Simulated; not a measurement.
# Fe: a trial structure relaxed

Where does Fe go from the start given, structure listed in a database for this formula (Fmmm, No. 69)?

Program: an electronic-structure code. Level of theory: DFT r2SCAN, scalar-relativistic, plane waves, PAW. These are calculated values, not measurements.

## 1. Starting point

It takes space group Fmmm (No. 69, orthorhombic). The conventional cell has a = 3.400 Å, b = 3.452 Å, c = 3.710 Å, α = 90.00°, β = 90.00°, γ = 90.00°. Fe (site symmetry mmm) has 12 Fe at 2.42 to 2.53 Å as nearest neighbours.

As a file:

```
CELL_PARAMETERS angstrom
1.70008 -1.72624 0.00000
1.70008 1.72624 0.00000
0.00000 0.00000 3.70970
ATOMIC_POSITIONS crystal
Fe 0.50000 0.50000 0.50000
Fe 0.00000 0.00000 0.00000
```

## 2. Probe: one point at the start

Input file input.yaml:

```yaml
crystal:
  lattice:
    - [1.7000753688, -1.7262356591, 0.0]
    - [1.7000753688, 1.7262356591, 0.0]
    - [0.0, 0.0, 3.7097032485]
  atoms:
    - { symbol: Fe, position: [0.5, 0.5, 0.5], spin: 4.0 }
    - { symbol: Fe, position: [0.0, 0.0, 0.0], spin: 4.0 }
basis:
  ecutwfc: 500
kpoints:
  mp_grid: { grid: [8, 8, 6] }
hamiltonian:
  xc: r2scan
scf:
  occupations: { method: gaussian, width: 0.1 }
  lower_state_search: "off"
output:
  forces: true
  stress: true
  eigenvalues: true
  populations: true
magnetization:
  spin_polarized: true
```

What it wrote, cut to the lines that bear on the results:

```text
Warning: RAYON_NUM_THREADS=1 ignored (pool sized by the plan → 1); use --threads N
[...]
Pseudopotentials: kind: paw
Pseudopotential: Fe, paw, valence charge 16, recommended cutoff 500 eV (meta_gga), Fe.paw
Functional definition: r2SCAN
[...]
Crystal: 2 atoms, lattice volume = 21.774 Å³
Basis set: ecut = 500 eV, 541 PW (Γ), exchange–correlation on 72×72×120 points (64 copies of the dense FFT grid, shifted against one another)
Bands: 24, of which v1, the nominal top of the filled ones, is band 16 counted from 1 (15 counted from 0)
Symmetry: 16 space group operations
Space group: Fmmm (ITA 69), of the structure as read, at distance tolerance 2.8e-5 Å
Magnetic group: BNS 69.521 (UNI 619), of the structure as read, at distance tolerance 2.8e-5 Å
k-points: 84 of 384
[...]
Starting moments: Σ|m| = 8 μB on 2 of 2 sites
[...]
SCF iter   1: F=-8971.023302 eV  HF=-8970.506620 eV  |F-HF|=5.17e-1  |Δ(HF+E_count)|=         —  Δρ=1.00e-1 (↑1.00e-1 ↓5.98e-2)  dr2=5.52e-1  dr2_τ=4.90e-2  dr2_m=1.16e0  M=5.811 μB ∫|m|=5.973 μB  β_m=1.10  ethr=1.72e-3  ⟨swp⟩=1.0  Hψ=21730  notcnv=0
[...]
spin-set hold released at iteration 1 (the charge has settled, or the pull on large starting moments outlasts its swing): the magnetisation degrees of freedom join the quasi-Newton model from the next iteration; the mixer history was flushed
[...]
SCF iter  13: F=-8971.475251 eV  HF=-8971.475251 eV  |F-HF|=4.99e-8  |Δ(HF+E_count)|=   1.50e-7  Δρ=3.11e-6 (↑3.11e-6 ↓1.97e-6)  dr2=1.42e-9  dr2_τ=3.50e-11  dr2_m=3.36e-10  M=5.416 μB ∫|m|=5.839 μB  ethr=8.06e-12  ⟨swp⟩=3.7  Hψ=10967  notcnv=0
[...]
this state was not tested for a lower state beside it, because the mixer in use, unlike msr1, does not test its closes by its own steps (another_mixer; see scf.mixing.algorithm and scf.lower_state_search)
SCF converged after 13 iterations
Magnetization: 5.4164 μB (18.7082 up, 13.2918 down)
Absolute magnetization: 5.8397 μB (∫|ρ↑−ρ↓|, with the PAW one-centre terms)
Spin contamination: 0.1670 ħ² per cell (⟨S²⟩ above its minimum at these occupations)
Per-site moments (μB) at R_I (Å): [(2.8017610769347927, 0.9994208313028974), (2.801761076934794, 0.9994208313028974)]
Free energy (F): -8971.475251 eV
[...]
E sigma→0 (E₀):  -8971.471388 eV
Entropy (-TS):   -0.007727 eV (-3.864 meV/atom)
Fermi energy:    19.655037 eV
[...]
--- Forces (eV/Å), atoms counted from 1 ---
  atom   1  Fe     0.00000000    -0.00000000     0.00000000
  atom   2  Fe     0.00000000     0.00000000     0.00000000
[...]
--- Stress (GPa, compression-positive) ---
       21.049142       0.000000       0.000000
        0.000000      22.841784       0.000000
        0.000000       0.000000      27.394605
  P = ⅓ Tr σ = 23.7618 GPa (237.618 kbar)
--- Band table (eV; the first three rows and the last of 168) ---
  k-point 0 ↑: bands = ["-72.6554", "-72.5599", "-37.5272", "-37.1872", "-37.1740", "-37.1074", "-37.0497", "-37.0484", "10.3726", "13.5649", "14.3640", "16.1240", "16.5640", "16.6470", "17.2461", "17.7936", "18.4367", "18.8522", "18.9359", "21.1393", "28.5766", "36.3111", "36.3950", "41.5158"]
[...]
--- Löwdin populations: 2 sites ---
  site symbol       q [e]    m [muB]
     0     Fe     15.7549     2.8245
     1     Fe     15.7549     2.8245
  spilling = 0.015320 (of n_electrons = 32.000000)
```

It took 14 s on 1 thread of an x86-64 CPU, shared host; peak memory 0.45 GiB.

Per atom:

| atom | moment in the atom's sphere (μB) | Löwdin electrons |
| --- | --- | --- |
| Fe1 | 2.80 | 15.75 |
| Fe2 | 2.80 | 15.75 |

The Löwdin counts miss 0.49 of the 32 electrons, which the atomic orbitals do not span, so they are no charges.

The probe gives pressure 23.8 GPa, largest force 0.00 eV/Å, gap on this mesh none (metal). With stress or forces this large, a rough relaxation on a coarse mesh goes ahead of the careful one.

## 3. A loose first relaxation

input.yaml: that of step 2 with these lines changed.

```diff
@@ -6,4 +6,4 @@
   atoms:
-    - { symbol: Fe, position: [0.5, 0.5, 0.5], spin: 4.0 }
-    - { symbol: Fe, position: [0.0, 0.0, 0.0], spin: 4.0 }
+    - { symbol: Fe, position: [0.5, 0.5, 0.5], spin: 3.08 }
+    - { symbol: Fe, position: [0.0, 0.0, 0.0], spin: 3.08 }
 basis:
@@ -24 +24,6 @@
   spin_polarized: true
+relax:
+  adjacent_minimum: "off"
+  f_tol: 0.04
+  max_steps: 70
+  cell: { stress_tol: 0.4 }
```

What it wrote:

```text
Warning: RAYON_NUM_THREADS=1 ignored (pool sized by the plan → 1); use --threads N
Engine: dft, x86_64-unknown-linux-gnu
[... 3 set-up lines as earlier in the session ...]
  parameter k0 = 0.174
  parameter k1 = 0.065
  parameter a1 = 4.9479
  exchange = r2scan_x(k0 = k0, k1 = k1, a1 = a1)
  correlation = r2scan_c
Crystal: 2 atoms, lattice volume = 21.774 Å³
Basis set: ecut = 500 eV, 541 PW (Γ), exchange–correlation on 72×72×120 points (64 copies of the dense FFT grid, shifted against one another)
Bands: 24, of which v1, the nominal top of the filled ones, is band 16 counted from 1 (15 counted from 0)
[... 2 set-up lines as earlier in the session ...]
Magnetic group: BNS 69.521 (UNI 619), of the structure as read, at distance tolerance 2.8e-5 Å
k-points: 84 of 384
Non-local potential: Fe, projectors of the file, l = 0: 3, l = 1: 2, l = 2: 3, l = 3: 1
PAW form: soft (Blöchl's): semilocal exchange-correlation on the pseudo side does not see the compensation charge
PAW frozen core: Fe, regenerated for the run's functional (the file was generated under x = pbe(κ = 0.804, μ = 0.2195149727645171), c = pbe(β = 0.06672455060314922))
PAW one-centre angular grid: Fe, 590 points (default); XC on 160 Gauss nodes
Initial density: superposition of atomic densities (chi_scale 0.1, normalization cell)
Starting moments: Σ|m| = 6.16 μB on 2 of 2 sites
Initial wavefunctions: pseudopotential atomic-orbital guess
Functional: x = r2scan, c = r2scan; τ floored in thin density (d = 2e-4 eV/Å³)
iter 1 solved again at ethr=1.67e-3 eV; its pass at ethr=3.10e-3 eV (dr2=5.35e-1 eV) is discarded
SCF iter   1: F=-8971.083444 eV  HF=-8971.017140 eV  |F-HF|=6.63e-2  |Δ(HF+E_count)|=         —  Δρ=5.11e-2 (↑2.40e-2 ↓5.11e-2)  dr2=5.36e-1  dr2_τ=1.69e-2  dr2_m=1.14e-1  M=5.450 μB ∫|m|=5.559 μB  β_m=1.20  ethr=1.67e-3  ⟨swp⟩=1.0  Hψ=21722  notcnv=0
Mixer restart at iter 1: flushing history
preconditioner: auto → none  [metal: Δε(μ)=0.026 eV  Ē_g=11.354 eV  σ=0.100 eV  W_gap=0.14  n_scr=6 (ndim 8)  ℏωp=31.8 eV  f_vac=0.000  D(μ)=1.54/eV (n_scr^D=16)  sad-step TF]
spin-set hold released at iteration 1 (the charge has settled, or the pull on large starting moments outlasts its swing): the magnetisation degrees of freedom join the quasi-Newton model from the next iteration; the mixer history was flushed
SCF iter   2: F=-8971.414115 eV  HF=-8971.407784 eV  |F-HF|=6.33e-3  |Δ(HF+E_count)|=   3.91e-1  Δρ=2.55e-2 (↑8.68e-3 ↓2.55e-2)  dr2=1.14e-1  dr2_τ=2.75e-3  dr2_m=2.71e-2  M=5.356 μB ∫|m|=5.698 μB  β_m=1.20  ethr=1.67e-3  ⟨swp⟩=2.2  Hψ=7406  notcnv=0  κ⁻¹=1.0e0(r=1)
SCF iter   3: F=-8971.460522 eV  HF=-8971.393569 eV  |F-HF|=6.70e-2  |Δ(HF+E_count)|=   1.42e-2  Δρ=7.50e-3 (↑7.50e-3 ↓6.53e-3)  dr2=1.43e-2  dr2_τ=2.03e-4  dr2_m=1.34e-3  M=5.371 μB ∫|m|=5.777 μB  β_m=1.20  ethr=3.56e-4  ⟨swp⟩=2.7  Hψ=8382  notcnv=0  defer=208  κ⁻¹=2.0e-1(r=2)
SCF iter   4: F=-8971.468213 eV  HF=-8971.435868 eV  |F-HF|=3.23e-2  |Δ(HF+E_count)|=   4.23e-2  Δρ=4.48e-3 (↑4.22e-3 ↓4.48e-3)  dr2=5.11e-3  dr2_τ=1.14e-4  dr2_m=7.17e-5  M=5.386 μB ∫|m|=5.794 μB  β_m=1.20  ethr=4.48e-5  ⟨swp⟩=2.5  Hψ=7422  notcnv=0  defer=242  κ⁻¹=9.8e-3(r=3)
SCF iter   5: F=-8971.473872 eV  HF=-8971.464135 eV  |F-HF|=9.74e-3  |Δ(HF+E_count)|=   2.83e-2  Δρ=2.15e-3 (↑2.15e-3 ↓2.06e-3)  dr2=9.16e-4  dr2_τ=3.35e-5  dr2_m=3.93e-5  M=5.406 μB ∫|m|=5.817 μB  β_m=1.20  ethr=1.60e-5  ⟨swp⟩=2.0  Hψ=8204  notcnv=0  defer=254  κ⁻¹=1.0e-3(r=4)
SCF iter   6: F=-8971.475131 eV  HF=-8971.474108 eV  |F-HF|=1.02e-3  |Δ(HF+E_count)|=   9.97e-3  Δρ=1.12e-3 (↑1.12e-3 ↓6.05e-4)  dr2=1.94e-4  dr2_τ=3.88e-6  dr2_m=4.51e-5  M=5.414 μB ∫|m|=5.831 μB  β_m=1.20  ethr=2.86e-6  ⟨swp⟩=2.0  Hψ=7945  notcnv=0  defer=262  κ⁻¹=1.4e-4(r=5)
SCF iter   7: F=-8971.475228 eV  HF=-8971.475116 eV  |F-HF|=1.12e-4  |Δ(HF+E_count)|=   1.01e-3  Δρ=3.61e-4 (↑3.61e-4 ↓2.25e-4)  dr2=2.48e-5  dr2_τ=3.12e-7  dr2_m=4.58e-6  M=5.415 μB ∫|m|=5.836 μB  β_m=1.20  ethr=6.08e-7  ⟨swp⟩=2.0  Hψ=7145  notcnv=0  defer=262  κ⁻¹=4.2e-5(r=6)
SCF iter   8: F=-8971.475245 eV  HF=-8971.475216 eV  |F-HF|=2.92e-5  |Δ(HF+E_count)|=   9.99e-5  Δρ=1.34e-4 (↑1.13e-4 ↓1.34e-4)  dr2=2.26e-6  dr2_τ=5.71e-8  dr2_m=1.20e-7  M=5.416 μB ∫|m|=5.838 μB  β_m=1.20  ethr=7.76e-8  ⟨swp⟩=2.5  Hψ=6462  notcnv=0  defer=262  κ⁻¹=2.1e-6(r=7)
SCF iter   9: F=-8971.475251 eV  HF=-8971.475247 eV  |F-HF|=3.41e-6  |Δ(HF+E_count)|=   3.15e-5  Δρ=9.68e-5 (↑9.68e-5 ↓4.72e-5)  dr2=1.95e-6  dr2_τ=1.11e-8  dr2_m=1.89e-7  M=5.416 μB ∫|m|=5.839 μB  β_m=1.20  ethr=7.07e-9  ⟨swp⟩=2.1  Hψ=6478  notcnv=0  defer=262  κ⁻¹=3.9e-7(r=8)
SCF iter  10: F=-8971.475251 eV  HF=-8971.475250 eV  |F-HF|=7.95e-7  |Δ(HF+E_count)|=   2.89e-6  Δρ=4.26e-5 (↑4.26e-5 ↓2.51e-5)  dr2=3.71e-7  dr2_τ=2.68e-9  dr2_m=5.12e-8  M=5.416 μB ∫|m|=5.839 μB  β_m=1.20  ethr=6.10e-9  ⟨swp⟩=1.6  Hψ=5341  notcnv=0  defer=262  κ⁻¹=1.7e-7(r=8)
SCF iter  11: F=-8971.475251 eV  HF=-8971.475251 eV  |F-HF|=1.20e-7  |Δ(HF+E_count)|=   8.19e-7  Δρ=1.44e-5 (↑1.30e-5 ↓1.44e-5)  dr2=3.50e-8  dr2_τ=9.57e-10  dr2_m=2.78e-9  M=5.416 μB ∫|m|=5.839 μB  β_m=1.20  ethr=3.13e-10  ⟨swp⟩=7.3  Hψ=17554  notcnv=0  κ⁻¹=1.6e-6(r=8)
SCF iter  12: F=-8971.475251 eV  HF=-8971.475251 eV  |F-HF|=3.56e-8  |Δ(HF+E_count)|=   1.30e-7  Δρ=5.65e-6 (↑5.65e-6 ↓4.92e-6)  dr2=3.79e-9  dr2_τ=1.66e-10  dr2_m=6.41e-10  M=5.416 μB ∫|m|=5.839 μB  ethr=1.09e-10  ⟨swp⟩=4.5  Hψ=14498  notcnv=0
SCF 1 converged in 12 iterations: F = -8971.475251 eV  dr2 = 3.79e-9
relax step   1: F+E_penalty+E_count = -8971.47525117 eV  Δ(F+E_penalty+E_count) = +0.000e0 eV  max|allowed force component| = 1.612e-29 eV/Å  Δτ_max = 0.0000 Å  P = +23.762 GPa  Ω = 21.774 Å³  (12 SCF iters, dr2 threshold 1.00e-7 eV, accepted)
[... from here on, the SCF cycles and remarks between the steps are left out ...]
relax step   2: F+E_penalty+E_count = -8971.61156396 eV  Δ(F+E_penalty+E_count) = -1.363e-1 eV  max|allowed force component| = 1.701e-29 eV/Å  Δτ_max = 0.0000 Å  P = +7.982 GPa  Ω = 23.121 Å³  energy of the carried Pulay correction = -1.802e-3 eV  (10 SCF iters, dr2 threshold 2.00e-7 eV, accepted)
relax step   3: F+E_penalty+E_count = -8971.65057564 eV  Δ(F+E_penalty+E_count) = -3.901e-2 eV  max|allowed force component| = 3.796e-30 eV/Å  Δτ_max = 0.0000 Å  P = +0.499 GPa  Ω = 23.973 Å³  energy of the carried Pulay correction = -2.883e-3 eV  (9 SCF iters, dr2 threshold 2.00e-7 eV, accepted)
relax step   4: F+E_penalty+E_count = -8971.66641507 eV  Δ(F+E_penalty+E_count) = -1.584e-2 eV  max|allowed force component| = 5.473e-30 eV/Å  Δτ_max = 0.0000 Å  P = -2.366 GPa  Ω = 24.328 Å³  energy of the carried Pulay correction = -3.319e-3 eV  (8 SCF iters, dr2 threshold 2.00e-7 eV, accepted)
relax step   5: F+E_penalty+E_count = -8971.71740853 eV  Δ(F+E_penalty+E_count) = -5.099e-2 eV  max|allowed force component| = 9.466e-30 eV/Å  Δτ_max = 0.0000 Å  P = -3.662 GPa  Ω = 24.388 Å³  energy of the carried Pulay correction = -3.383e-3 eV  (9 SCF iters, dr2 threshold 2.00e-7 eV, accepted)
relax step   6: F+E_penalty+E_count = -8971.75904723 eV  Δ(F+E_penalty+E_count) = -4.164e-2 eV  max|allowed force component| = 8.973e-30 eV/Å  Δτ_max = 0.0000 Å  P = -3.323 GPa  Ω = 24.290 Å³  energy of the carried Pulay correction = -3.257e-3 eV  (9 SCF iters, dr2 threshold 2.00e-7 eV, accepted)
relax step   7: F+E_penalty+E_count = -8971.78180523 eV  Δ(F+E_penalty+E_count) = -2.276e-2 eV  max|allowed force component| = 6.311e-30 eV/Å  Δτ_max = 0.0000 Å  P = -1.360 GPa  Ω = 23.862 Å³  energy of the carried Pulay correction = -2.723e-3 eV  (10 SCF iters, dr2 threshold 2.00e-7 eV, accepted)
relax step   8: F+E_penalty+E_count = -8971.78559534 eV  Δ(F+E_penalty+E_count) = -3.790e-3 eV  max|allowed force component| = 1.430e-30 eV/Å  Δτ_max = 0.0000 Å  P = +1.782 GPa  Ω = 23.310 Å³  energy of the carried Pulay correction = -2.018e-3 eV  (10 SCF iters, dr2 threshold 2.00e-7 eV, accepted)
relax step   9: F+E_penalty+E_count = -8971.78740472 eV  Δ(F+E_penalty+E_count) = -1.809e-3 eV  max|allowed force component| = 3.155e-30 eV/Å  Δτ_max = 0.0000 Å  P = -0.176 GPa  Ω = 23.603 Å³  energy of the carried Pulay correction = -2.393e-3 eV  (8 SCF iters, dr2 threshold 2.00e-7 eV, accepted)
relax step  10: F+E_penalty+E_count = -8971.78788480 eV  Δ(F+E_penalty+E_count) = -4.801e-4 eV  max|allowed force component| = 1.519e-29 eV/Å  Δτ_max = 0.0000 Å  P = +0.329 GPa  Ω = 23.576 Å³  energy of the carried Pulay correction = -2.360e-3 eV  (8 SCF iters, dr2 threshold 2.00e-7 eV, accepted)
relax step  11: F+E_penalty+E_count = -8971.78791343 eV  Δ(F+E_penalty+E_count) = -2.863e-5 eV  max|allowed force component| = 7.691e-30 eV/Å  Δτ_max = 0.0000 Å  P = +0.218 GPa  Ω = 23.628 Å³  energy of the carried Pulay correction = -2.426e-3 eV  (8 SCF iters, dr2 threshold 2.00e-7 eV, accepted)
relax step  12: F+E_penalty+E_count = -8971.78820836 eV  Δ(F+E_penalty+E_count) = -2.949e-4 eV  max|allowed force component| = 1.425e-29 eV/Å  Δτ_max = 0.0000 Å  P = +0.065 GPa  Ω = 23.637 Å³  energy of the carried Pulay correction = -2.437e-3 eV  (7 SCF iters, dr2 threshold 2.00e-7 eV, accepted)
relax step  13: F+E_penalty+E_count = -8971.79387684 eV  Δ(F+E_penalty+E_count) = -5.668e-3 eV  max|allowed force component| = 9.294e-30 eV/Å  Δτ_max = 0.0000 Å  P = +0.120 GPa  Ω = 23.637 Å³  stress off target by 2.73e-1 GPa  SCF on the basis re-selected at this cell (its energy is not comparable with the rows above)  (9 SCF iters)
basis re-selected at this cell: Δ(F+E_penalty+E_count) = -5.668e-3 eV, ΔP = +0.055 GPa vs the last step (what re-selecting the basis moved, of the pressure what is left beyond the Pulay correction that the steps carried, after the strain that the cell walked since its last selection, with what the two solves' SCF thresholds leave and, on support functions, any second-order correction that the steps lacked; it is no measure of the basis error at this ecutwfc). The dense FFT grid was sized anew with the basis: this SCF ran on 20×20×30 points, the steps before it on 18×18×30, so part of this shift can come from that change (see relax.cell in the input reference). This SCF's stress stands 2.73e-1 GPa from its target on what of the cell is left free (relax.cell.stress_tol is 4.00e-1 GPa) and its largest allowed force component is 9.29e-30 eV/Å (relax.f_tol is 4.00e-2 eV/Å): within both
SCF converged after 9 iterations
Stability not checked: this state was not tested for a lower state beside it, because the mixer in use, unlike msr1, does not test its closes by its own steps (another_mixer; see scf.mixing.algorithm and scf.lower_state_search)
Magnetization: 5.3664 μB (18.6832 up, 13.3168 down)
Absolute magnetization: 6.0032 μB (∫|ρ↑−ρ↓|, with the PAW one-centre terms)
Spin contamination: 0.2419 ħ² per cell (⟨S²⟩ above its minimum at these occupations)
Per-site moments (μB) at R_I (Å): [(2.834209390210693, 1.0251118042447576), (2.834209390210693, 1.0251118042447576)]
Free energy (F): -8971.793877 eV
Harris-Foulkes:  -8971.793877 eV  (|F-HF|=1.34e-9)
Internal energy: -8971.785207 eV  (E = F + TS)
E sigma→0 (E₀):  -8971.789542 eV
Entropy (-TS):   -0.008670 eV (-4.335 meV/atom)
Fermi energy:    17.634203 eV
--- Per-component energies (eV) ---
  E_band       = -492.715789
  E_kinetic    = 696.784999
  E_local      = -4230.561324  (includes V_loc(G=0)·N_el)
  E_nonlocal   = 446.886047
  E_hartree    = 1774.620936
  E_xc         = -225.646887
  E_vxc        = -334.937121  (∫ρ·V_xc dr)
  E_paw        = -2758.774880  (= ΣΔE_a)
  E_vpaw       = -644.224614  (= ΣTr[D̂ρ^β])
  E_aug_tail   = 0.000502  (compensation charges beyond the density's cutoff)
  E_vtau       = 24.093444  (kinetic-family band-sum trace: ∫τ·v_τ [+ j·A + Jᵃ·Aᵃ] dr)
  E_ewald      = -4674.515649
  E_core_change = -0.578950  (= ΣΔE_core)
  E_smearing   = -0.008670  (= −TS)
  E_closure    = -0.000000  (closes the sum)
  Σ components = -8971.793877   (vs F -8971.793877, Δ=0.00e0)
--- Forces (eV/Å), atoms counted from 1 ---
  atom   1  Fe     0.00000000    -0.00000000     0.00000000
  atom   2  Fe    -0.00000000     0.00000000     0.00000000
  max |Σ_I F_I| component: 6.66e-30 eV/Å
--- Stress (GPa, compression-positive) ---
       -0.028000       0.000000       0.000000
        0.000000       0.273299       0.000000
        0.000000       0.000000       0.114565
  P = ⅓ Tr σ = 0.1200 GPa (1.200 kbar)
--- Band table (eV; the first three rows and the last of 168) ---
  k-point 0 ↑: bands = ["-74.5220", "-74.4559", "-39.3589", "-39.1089", "-39.0050", "-39.0030", "-39.0025", "-38.9832", "9.0737", "12.2483", "13.5086", "14.5483", "14.5533", "14.6125", "15.7228", "15.8129", "15.8712", "15.9683", "17.1385", "18.2488", "24.5891", "35.7427", "37.2017", "40.6855"]
  k-point 1 ↑: bands = ["-74.5176", "-74.4603", "-39.3355", "-39.1005", "-39.0273", "-39.0048", "-39.0026", "-38.9917", "9.3649", "12.2668", "13.5740", "14.4740", "14.6053", "14.7012", "15.7335", "15.7469", "15.8181", "15.9456", "16.9320", "17.1106", "26.2389", "36.0920", "37.6950", "40.7420"]
  k-point 2 ↑: bands = ["-74.5055", "-74.4724", "-39.2713", "-39.0934", "-39.0776", "-39.0148", "-39.0043", "-39.0031", "10.1903", "12.1267", "13.7556", "14.2747", "14.5583", "15.1200", "15.3051", "15.6447", "15.7667", "15.8080", "15.8885", "16.3989", "29.5992", "37.1040", "37.4949", "39.0844"]
  k-point 83 ↓: bands = ["-70.0619", "-70.0619", "-35.0128", "-35.0128", "-34.8702", "-34.8702", "-34.8015", "-34.8015", "15.4399", "15.4399", "15.8576", "15.8576", "18.1442", "18.1442", "19.1358", "19.1358", "20.9604", "20.9604", "24.1222", "24.1222", "27.0577", "27.0577", "31.8131", "31.8131"]
--- Relaxed structure (12 steps of the walk, 12 accepted, 1 SCFs on fresh bases) ---
  F+E_penalty+E_count = -8971.79387684 eV   max|allowed force component| = 9.294e-30 eV/Å   (the final SCF, on the basis selected at the relaxed cell)
  cell:  # Å, volume = 23.6367 Å³
    - [1.4528265668878226, -2.0173330570415997, 0.0]
    - [1.4528265668878226, 2.0173330570415997, 0.0]
    - [0.0, 0.0, 4.032425583827779]
  atoms:
    - { symbol: Fe, position: [0.5, 0.5, 0.5] }
    - { symbol: Fe, position: [0.0, 0.0, 0.0] }
--- Löwdin populations: 2 sites ---
  site symbol       q [e]    m [muB]
     0     Fe     15.7347     2.8383
     1     Fe     15.7347     2.8383
  spilling = 0.016583 (of n_electrons = 32.000000)
```

Run time: 2.2 min. Hardware: 1 thread of an x86-64 CPU, shared host; peak memory 0.48 GiB.

Step by step:

| step | E - E(step 1) (eV/cell) | largest force component (eV/Å) | pressure (GPa) | volume (Å³) |
| --- | --- | --- | --- | --- |
| 1 | 0.0000 | 0.0000 | 23.76 | 21.77 |
| 2 | -0.1363 | 0.0000 | 7.98 | 23.12 |
| 3 | -0.1753 | 0.0000 | 0.50 | 23.97 |
| 4 | -0.1912 | 0.0000 | -2.37 | 24.33 |
| 5 | -0.2422 | 0.0000 | -3.66 | 24.39 |
| 6 | -0.2838 | 0.0000 | -3.32 | 24.29 |
| 7 | -0.3066 | 0.0000 | -1.36 | 23.86 |
| 8 | -0.3103 | 0.0000 | 1.78 | 23.31 |
| 9 | -0.3122 | 0.0000 | -0.18 | 23.60 |
| 10 | -0.3126 | 0.0000 | 0.33 | 23.58 |
| 11 | -0.3127 | 0.0000 | 0.22 | 23.63 |
| 12 | -0.3130 | 0.0000 | 0.07 | 23.64 |
| 13 | -0.3186 | 0.0000 | 0.12 | 23.64 |

Step 1 is the start. Step 13 repeats the geometry before it on a plane-wave basis chosen anew for that cell, so its energy need not be comparable with the rows above.

Lengths and angles in the start's conventional setting:

|  | before | after | change |
| --- | --- | --- | --- |
| a (Å) | 3.400 | 2.906 | -14.5 % |
| b (Å) | 3.452 | 4.035 | +16.9 % |
| c (Å) | 3.710 | 4.032 | +8.7 % |
| volume (Å³/atom) | 10.89 | 11.82 | +8.6 % |
| shortest distance (Å) | 2.423 | 2.485 | +2.6 % |
| space group (0.01 Å) | Fmmm | I4/mmm | changed |

The run keeps the 16 symmetry operations of the start, so it could not have lowered the symmetry.

Site by site:

| atom | moment in the atom's sphere (μB) | Löwdin electrons |
| --- | --- | --- |
| Fe1 | 2.83 | 15.73 |
| Fe2 | 2.83 | 15.73 |

The Löwdin counts miss 0.53 of the 32 electrons, which the atomic orbitals do not span, so they are no charges.

(Continued in part 2 of 2.)
